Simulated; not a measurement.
# HfTeS (P3m1) in the unnamed code: band structure with HSE06

Aim: the band structure of HfTeS with HSE06.

Everything below comes from runs of the unnamed code. Logs are shortened: lines on timing, memory, paths and dates and some standing lists are left out, and cuts for length are marked.

### Step 1. The crystal as given

It takes space group P3m1 (No. 156, trigonal). Conventional cell: a = 3.815 Å, b = 3.815 Å, c = 6.606 Å, α = 90.00°, β = 90.00°, γ = 120.00°. Hf (site symmetry 3m) is surrounded by 3 S at 2.54 Å and 3 Te at 2.89 Å. Te (site symmetry 3m) has 3 Hf at 2.89 Å as nearest neighbours. Around S (site symmetry 3m) lie 3 Hf at 2.54 Å.

The cell comes from a database or a generator and needn't be the stable form of this composition.

### Step 2. Band structure, HSE06

input

```
crystal:
  lattice:
    - [3.8153823525, 0.0, 0.0]
    - [-1.9076911762, 3.3042180424, 0.0]
    - [0.0, 0.0, 6.6061161862]
  atoms:
    - { symbol: Hf, position: [0.3333333333, 0.6666666667, 0.02986153] }
    - { symbol: Te, position: [0.0, 0.0, 0.74742521] }
    - { symbol: S, position: [0.6666666667, 0.3333333333, 0.22271426] }
hamiltonian:
  xc: hse06
  pseudopotentials: { kind: paw }
kpoints:
  mp_grid: { grid: [6, 6, 4] }
  band_path:
    path:
      - [[0.0, 0.0, 0.0], [0.5, 0.0, 0.0], [0.3333333333, 0.3333333333, 0.0], [0.0, 0.0, 0.0], [0.0, 0.0, 0.5], [0.5, 0.0, 0.5], [0.3333333333, 0.3333333333, 0.5], [0.0, 0.0, 0.5]]
      - [[0.5, 0.0, 0.5], [0.5, 0.0, 0.0]]
      - [[0.3333333333, 0.3333333333, 0.0], [0.3333333333, 0.3333333333, 0.5]]
    npoints: 4
scf:
  occupations: { method: fermi_dirac, width: 0.05 }
  n_extra_bands: 7
output:
  forces: true
  stress: true
  eigenvalues: true
  fatbands: false
```

Potentials or basis: unnamed-code PAW.

The log of the run:

```text
Warning: output.stress: scf.convergence.dr2_threshold = 1e-7 eV (the SCF's general default) is looser than the 3e-10 eV advised for a printed stress (1e-10 eV for each atom of the cell: 3). What an SCF threshold leaves in a stress goes as its square root, and in the free energy as the threshold itself, and one threshold admits the most on a small cell: of the crystals measured, under no hybrid functional and no lock of the moments, on runs that ended without the residual-converged pass, on stresses that held no estimate of that error, the worst erred by over 100 MPa in a component at 1e-7 eV an atom and by under 5 at 1e-10. Set scf.convergence.dr2_threshold to 3e-10 eV or tighter. The threshold is an SCF's pass mark: one that does not reach it within its budget of iterations ends unconverged, or closes short of it on a stop that the run arms, and scf.convergence.dr2_threshold's page says what that costs each kind of run
Warning: output.stress: scf.exx.energy_threshold = 1e-6 eV is looser than the 3e-8 eV advised for a stress under a hybrid functional (1e-8 eV for each atom of the cell: 3). Every SCF of the exchange loop can meet its threshold on dr2 while the loop round them stops early: no threshold on dr2 bounds what that leaves in the stress. Set scf.exx.energy_threshold to 3e-8 eV or tighter. The threshold is the loop's pass mark: a loop that does not reach it within its budget of cycles ends unconverged, and scf.exx.energy_threshold's page has the law
scf.n_extra_bands = 7 over 24 filled bands (N_el = 48.0): the run solves 31 bands
GPUs: using 1 of 1 available (devices: 1).
Engine: dft, x86_64-unknown-linux-gnu
Pseudopotentials: kind: paw
Pseudopotential: Hf, paw, valence charge 26, recommended cutoff 420 eV (normal), Hf.paw
Pseudopotential: Te, paw, valence charge 16, recommended cutoff 420 eV (normal), Te.paw
Pseudopotential: S, paw, valence charge 6, recommended cutoff 420 eV (normal), S.paw
Functional definition: HSE06
  parameter a = 0.25
  parameter omega = 0.11/bohr
  exchange = pbe_x - a*pbe_x_sr(omega) + a*exact_x_sr(omega)
  correlation = pbe_c
device memory: the entry about to start is reckoned to put 0.9 GiB on a device that reports 71.9 GiB free (of which the cap on the GPU budget leaves the run 18.0 GiB)
GPU FFT provider: cuFFT
GPU libraries: cuBLAS 13.8.2, cuFFT 12.4.0, cuSOLVER 12.3.4
Crystal: 3 atoms, lattice volume = 83.282 Å³
Basis set: ecut = 420 eV, 1631 PW (Γ), exchange–correlation on 54×54×90 points (8 copies of the dense FFT grid, shifted against one another)
Bands: 31, of which v1, the nominal top of the filled ones, is band 24 counted from 1 (23 counted from 0)
Symmetry: 6 space group operations
Space group: P3m1 (ITA 156), of the structure as read, at distance tolerance 4.4e-5 Å
k-points: 24 of 144 (time reversal used)
Non-local potential: Hf, projectors of the file, l = 0: 3, l = 1: 2, l = 2: 2, l = 3: 3
Non-local potential: Te, projectors of the file, l = 0: 2, l = 1: 2, l = 2: 2, l = 3: 2
Non-local potential: S, projectors of the file, l = 0: 2, l = 1: 2, l = 2: 2
PAW form: soft (Blöchl's): semilocal exchange-correlation on the pseudo side does not see the compensation charge
PAW frozen core: Hf, regenerated for the run's functional, and the local potential with it (the file was generated under x = pbe(κ = 0.804, μ = 0.2195149727645171), c = pbe(β = 0.06672455060314922))
PAW frozen core: Te, regenerated for the run's functional, and the local potential with it (the file was generated under x = pbe(κ = 0.804, μ = 0.2195149727645171), c = pbe(β = 0.06672455060314922))
PAW frozen core: S, regenerated for the run's functional, and the local potential with it (the file was generated under x = pbe(κ = 0.804, μ = 0.2195149727645171), c = pbe(β = 0.06672455060314922))
PAW one-centre angular grid: Hf, 590 points (default); XC on 64 Gauss nodes
PAW one-centre angular grid: Te, 590 points (default); XC on 64 Gauss nodes
PAW one-centre angular grid: S, 110 points (default); XC on 64 Gauss nodes
Initial density: superposition of atomic densities (neutral atoms: chi_scale 0, normalization atom), corrected by the library's trained network
Initial wavefunctions: pseudopotential atomic-orbital guess
GPU buffer pool allocated for 32805 grid points (all kernels)
GPU transforms: local potential and band sums: pruned to the plane-wave sphere, on 25×25×45
Functional: x = pbe(κ = 0.804, μ = 0.2195149727645171), c = pbe(β = 0.06672455060314922), warm-up for x = pbe(κ = 0.804, μ = 0.2195149727645171) + 0.25 (exact − pbe) at short range (hse, ω = 0.20786987370883472 Å⁻¹), c = pbe(β = 0.06672455060314922); HSE06 as pw.x's `hse` composes it (authors' and Libxc's form: `xc: wpbeh`)
SCF iter   1: F=—  HF=-23606.915656 eV  |F-HF|=—  |Δ(HF+E_count)|=         —  Δρ=2.73e-3  dr2=1.38e-2  ethr=1.77e-3  ⟨swp⟩=7.3  Hψ=3064  notcnv=0
preconditioner: auto → Kerker (q_TF=auto, 2.489 Å⁻¹)  [metal: Δε(μ)=0.021 eV  Ē_g=12.543 eV  σ=0.050 eV  W_gap=0.11  n_scr=22 (ndim 8)  ℏωp=22.3 eV  f_vac=0.124  D(μ)=1.38/eV (n_scr^D=2)]
SCF iter   2: F=—  HF=-23606.914222 eV  |F-HF|=—  |Δ(HF+E_count)|=   1.43e-3  Δρ=1.26e-3  dr2=3.13e-3  ethr=2.88e-5  ⟨swp⟩=5.0  Hψ=2004  notcnv=0  defer=13
SCF iter   3: F=—  HF=-23606.914003 eV  |F-HF|=—  |Δ(HF+E_count)|=   2.19e-4  Δρ=6.67e-4  dr2=1.07e-3  ethr=6.51e-6  ⟨swp⟩=3.2  Hψ=1552  notcnv=0  defer=1
SCF iter   4: F=—  HF=-23606.913856 eV  |F-HF|=—  |Δ(HF+E_count)|=   1.46e-4  Δρ=3.25e-4  dr2=2.62e-4  ethr=2.23e-6  ⟨swp⟩=3.1  Hψ=1562  notcnv=0  defer=1
[... 46 lines left out ...]
SCF iter   6: F=—  HF=-23612.498052 eV  |F-HF|=—  |Δ(HF+E_count)|=   1.67e-9  Δρ=3.80e-7  dr2=1.79e-10  ethr=1.14e-11  ⟨swp⟩=3.0  Hψ=1483  notcnv=0
SCF iter   7: F=-23612.498052 eV  HF=-23612.498052 eV  |F-HF|=2.47e-10  |Δ(HF+E_count)|=  7.13e-10  Δρ=3.49e-7  dr2=2.99e-10  ethr=1.00e-12  ⟨swp⟩=3.4  Hψ=1566  notcnv=0
SCF 3 converged in 7 iterations: F = -23612.498052 eV  dr2 = 2.99e-10
  Residual-converged pass: ⟨swp⟩=3.7  Hψ=1851  notcnv=0  max |occ|·‖R‖ = 2.6e-7 eV (tolerance 2.7e-7 eV)  dr2=3.00e-10  dr2_onsite=5.86e-12  max |Δocc| = 2.5e-13
hybrid outer 2: dexx = +2.590e-6 eV, tail = 2.20e-7 eV, Δε = 8.59e-3 eV (about 4.28e-4 eV left of the loop's levels), ΔF = 2.12e-2 eV/Å (tail 5.00e-3)
GPU FFT provider: cuFFT
GPU libraries: cuBLAS 13.8.2, cuFFT 12.4.0, cuSOLVER 12.3.4
GPU buffer pool allocated for 32805 grid points (all kernels)
GPU transforms: local potential and band sums: pruned to the plane-wave sphere, on 25×25×45
Exchange kernel: α = 0.2500, screened, ω = 0.2079 Å⁻¹, Wigner–Seitz truncation, v(0) = 1046.6237 eV·Å³, q-mesh 6×6×4, nearest image of the exchange supercell L = 22.89 Å, pair-density grid 18×18×30, without the augmentation charges, whose exchange is taken in its separable form by FFT convolution over the k-point mesh (sized by the pseudopotential files, 24×24×45 at the most), smooth part of the exact exchange by density-matrix convolution in up to 6.06 GiB of GPU memory as planned if the GPU has room (build and FFT work areas not counted)
Frozen-core exchange: fock
SCF iter   1: F=—  HF=-23612.498052 eV  |F-HF|=—  |Δ(HF+E_count)|=         —  Δρ=3.14e-6  dr2=3.90e-9  ethr=2.29e-9  ⟨swp⟩=7.1  Hψ=1668  notcnv=0
preconditioner: auto → none  [insulator: Δε(μ)=0.419 eV  Ē_g=15.248 eV  σ=0.050 eV  W_gap=0.97  n_scr=22 (ndim 8)  ℏωp=22.3 eV  f_vac=0.126  D(μ)=0.04/eV (n_scr^D=0)]
SCF iter   2: F=—  HF=-23612.498052 eV  |F-HF|=—  |Δ(HF+E_count)|=  1.96e-10  Δρ=9.90e-7  dr2=6.94e-10  ethr=7.23e-12  ⟨swp⟩=4.0  Hψ=1986  notcnv=0
SCF iter   3: F=-23612.498052 eV  HF=-23612.498052 eV  |F-HF|=2.58e-10  |Δ(HF+E_count)|=   2.08e-9  Δρ=4.46e-7  dr2=3.03e-10  ethr=1.07e-12 (applied; sched 1.00e-12)  ⟨swp⟩=4.0  Hψ=1973  notcnv=0
SCF 4 converged in 3 iterations: F = -23612.498052 eV  dr2 = 3.03e-10
  Residual-converged pass: ⟨swp⟩=3.0  Hψ=1541  notcnv=0  max |occ|·‖R‖ = 2.6e-7 eV (tolerance 2.7e-7 eV)  dr2=3.03e-10  dr2_onsite=5.21e-11  max |Δocc| = 6.8e-14
hybrid outer 3: dexx = +2.864e-9 eV, tail = 1.05e-9 eV, Δε = 1.45e-4 eV (about 2.07e-5 eV left of the loop's levels), ΔF = 2.78e-4 eV/Å (tail 2.70e-4)
device memory: the entry about to start is reckoned to put 0.6 GiB on a device that reports 58.0 GiB free (of which the cap on the GPU budget leaves the run 18.0 GiB)
NSCF: frozen V_eff on 39 k-points, pencils in batches of 32, up to order 140
hybrid SCF converged: 3 outer / 18 inner (+11 warm-up), last move |dexx| = 2.86e-9 eV, tail = 1.05e-9 eV
Stability not checked: this state was not tested for a lower state beside it, because the functional holds exact exchange (a hybrid, or Hartree-Fock), whose exchange loop this test does not read (fock_operator; see scf.lower_state_search)
Free energy (F): -23612.498052 eV
Frozen-core exchange: fock
Harris-Foulkes:  -23612.498052 eV  (|F-HF|=2.58e-10)
Internal energy: -23612.497501 eV  (E = F + TS)
E sigma→0 (E₀):  -23612.497777 eV
Entropy (-TS):   -0.000551 eV (-0.184 meV/atom)
Fermi energy:    10.155868 eV
--- Per-component energies (eV) ---
  E_band       = -583.420067
  E_kinetic    = 703.497714
  E_local      = -9625.935712  (includes V_loc(G=0)·N_el)
  E_nonlocal   = -1542.355486
  E_hartree    = 4695.242867
  E_xc         = -414.083900
  E_vxc        = -363.030460  (∫ρ·V_xc dr)
  E_exx        = -171.597353  (= α·E_x^exact, valence–valence)
  E_paw        = -12115.852360  (= ΣΔE_a)
  E_vpaw       = 1197.112093  (= ΣTr[D̂ρ^β])
  E_aug_tail   = -0.000183  (compensation charges beyond the density's cutoff)
  E_ewald      = -5142.291051
  E_core_change = 0.877964  (= ΣΔE_core)
  E_smearing   = -0.000551  (= −TS)
  E_closure    = -0.000000  (closes the sum)
  Σ components = -23612.498052   (vs F -23612.498052, Δ=3.64e-12)
--- Forces (eV/Å), atoms counted from 1 ---
  atom   1  Hf    -0.00000000     0.00000000    -0.16962794
  atom   2  Te     0.00000000    -0.00000000     0.08303621
  atom   3  S     -0.00000000     0.00000000     0.08655379
  max |Σ_I F_I| component: 3.79e-5 eV/Å
--- Stress (GPa, compression-positive) ---
        0.634942       0.000000       0.000000
        0.000000       0.634942      -0.000000
        0.000000      -0.000000       0.489640
  P = ⅓ Tr σ = 0.5865 GPa (5.865 kbar)
--- Band table (eV; the first three rows and the last of 24) ---
  k-point 0: bands = ["-56.8737", "-28.8887", "-28.8887", "-28.8673", "-28.8673", "-28.8574", "-24.1318", "-24.0657", "-24.0657", "-6.8833", "-6.8503", "-6.8292", "-6.8292", "-6.8266", "-6.8244", "-6.8244", "-5.5272", "-2.7291", "3.7136", "5.4242", "5.4242", "8.4725", "9.9532", "9.9532", "11.1633", "11.1633", "11.8816", "13.6966", "14.8066", "14.8066", "15.8929"]
  k-point 1: bands = ["-56.8737", "-28.8887", "-28.8887", "-28.8673", "-28.8673", "-28.8574", "-24.1318", "-24.0657", "-24.0657", "-6.8832", "-6.8503", "-6.8292", "-6.8292", "-6.8266", "-6.8244", "-6.8244", "-5.4975", "-2.8185", "4.0995", "5.4308", "5.4308", "7.6961", "9.9069", "9.9069", "11.1546", "11.1546", "12.0995", "14.1423", "14.9586", "14.9586", "16.3300"]
  k-point 2: bands = ["-56.8737", "-28.8887", "-28.8887", "-28.8673", "-28.8673", "-28.8574", "-24.1318", "-24.0657", "-24.0657", "-6.8832", "-6.8503", "-6.8292", "-6.8292", "-6.8266", "-6.8244", "-6.8244", "-5.4665", "-2.9067", "4.6360", "5.4375", "5.4375", "6.8696", "9.8621", "9.8621", "11.1457", "11.1457", "12.2073", "14.5828", "15.1225", "15.1225", "17.2782"]
  k-point 23: bands = ["-56.8692", "-28.8868", "-28.8839", "-28.8694", "-28.8675", "-28.8526", "-24.1748", "-24.1641", "-24.0963", "-6.8453", "-6.8431", "-6.8412", "-6.8305", "-6.8304", "-6.8255", "-6.8236", "-4.6771", "-1.5577", "4.3775", "4.3997", "4.9929", "6.3247", "6.8367", "7.1128", "11.9176", "12.1914", "12.4575", "14.5732", "15.9137", "16.1169", "16.8335"]
```

It took 1.8 min on 1 × NVIDIA H100 80GB HBM3 with 2 threads of AMD EPYC 7R13 (Zen 3), shared host; peak memory 3.8 GiB.

Results:

- Free energy: -23612.4981 eV
- Pressure: 0.6 GPa
- Largest force: 0.170 eV/Å
- Band gap on the k mesh: 0.42 eV, indirect (least direct gap 1.21 eV)
- Band gap along the path: 0.42 eV, indirect (least direct gap 1.21 eV)

Forces on the atoms (eV/Å):
```
Hf   0.000  0.000 -0.170
Te   0.000  0.000  0.083
S    0.000  0.000  0.087
```

Stress tensor (GPa, compression positive):
```
0.63 0.00 0.00
0.00 0.63 0.00
0.00 0.00 0.49
```

Levels at the corners of the path, in eV from the valence-band top:
| point | band 20 | band 21 | band 22 | band 23 | band 24 | band 25 | band 26 | band 27 | band 28 | band 29 |
| --- | --- | --- | --- | --- | --- | --- | --- | --- | --- | --- |
| Γ | -4.53 | -4.53 | -1.48 | 0.00 | 0.00 | 1.21 | 1.21 | 1.93 | 3.74 | 4.85 |
| M | -4.66 | -4.35 | -4.06 | -2.91 | -1.67 | 0.55 | 3.03 | 3.14 | 4.43 | 5.30 |
| K | -5.53 | -4.60 | -3.71 | -3.32 | -2.94 | 1.94 | 2.29 | 3.13 | 4.22 | 5.06 |
| Γ | -4.53 | -4.53 | -1.48 | 0.00 | 0.00 | 1.21 | 1.21 | 1.93 | 3.74 | 4.85 |
| A | -4.52 | -4.52 | -3.08 | -0.09 | -0.09 | 1.19 | 1.19 | 2.25 | 4.63 | 5.17 |
| L | -5.10 | -4.39 | -3.76 | -2.29 | -1.57 | 0.42 | 3.02 | 3.14 | 4.18 | 4.94 |
| H | -5.55 | -4.96 | -3.63 | -3.12 | -2.84 | 1.96 | 2.24 | 2.50 | 4.62 | 5.96 |
| A | -4.52 | -4.52 | -3.08 | -0.09 | -0.09 | 1.19 | 1.19 | 2.25 | 4.63 | 5.17 |
| L | -5.10 | -4.39 | -3.76 | -2.29 | -1.57 | 0.42 | 3.02 | 3.14 | 4.18 | 4.94 |
| M | -4.66 | -4.35 | -4.06 | -2.91 | -1.67 | 0.55 | 3.03 | 3.14 | 4.43 | 5.30 |
| K | -5.53 | -4.60 | -3.71 | -3.32 | -2.94 | 1.94 | 2.29 | 3.13 | 4.22 | 5.06 |
| H | -5.55 | -4.96 | -3.63 | -3.12 | -2.84 | 1.96 | 2.24 | 2.50 | 4.62 | 5.96 |

Caveat: spin-orbit coupling is left out, which moves the levels of the heavy elements; this functional lacks dispersion, which binds the layers, so the pressure and a relaxed spacing across them are unreliable; the PAW data sets come from PBE, with cores solved anew for the run's functional, which leaves a small shift of forces and pressure; the thresholds are loose for stress.
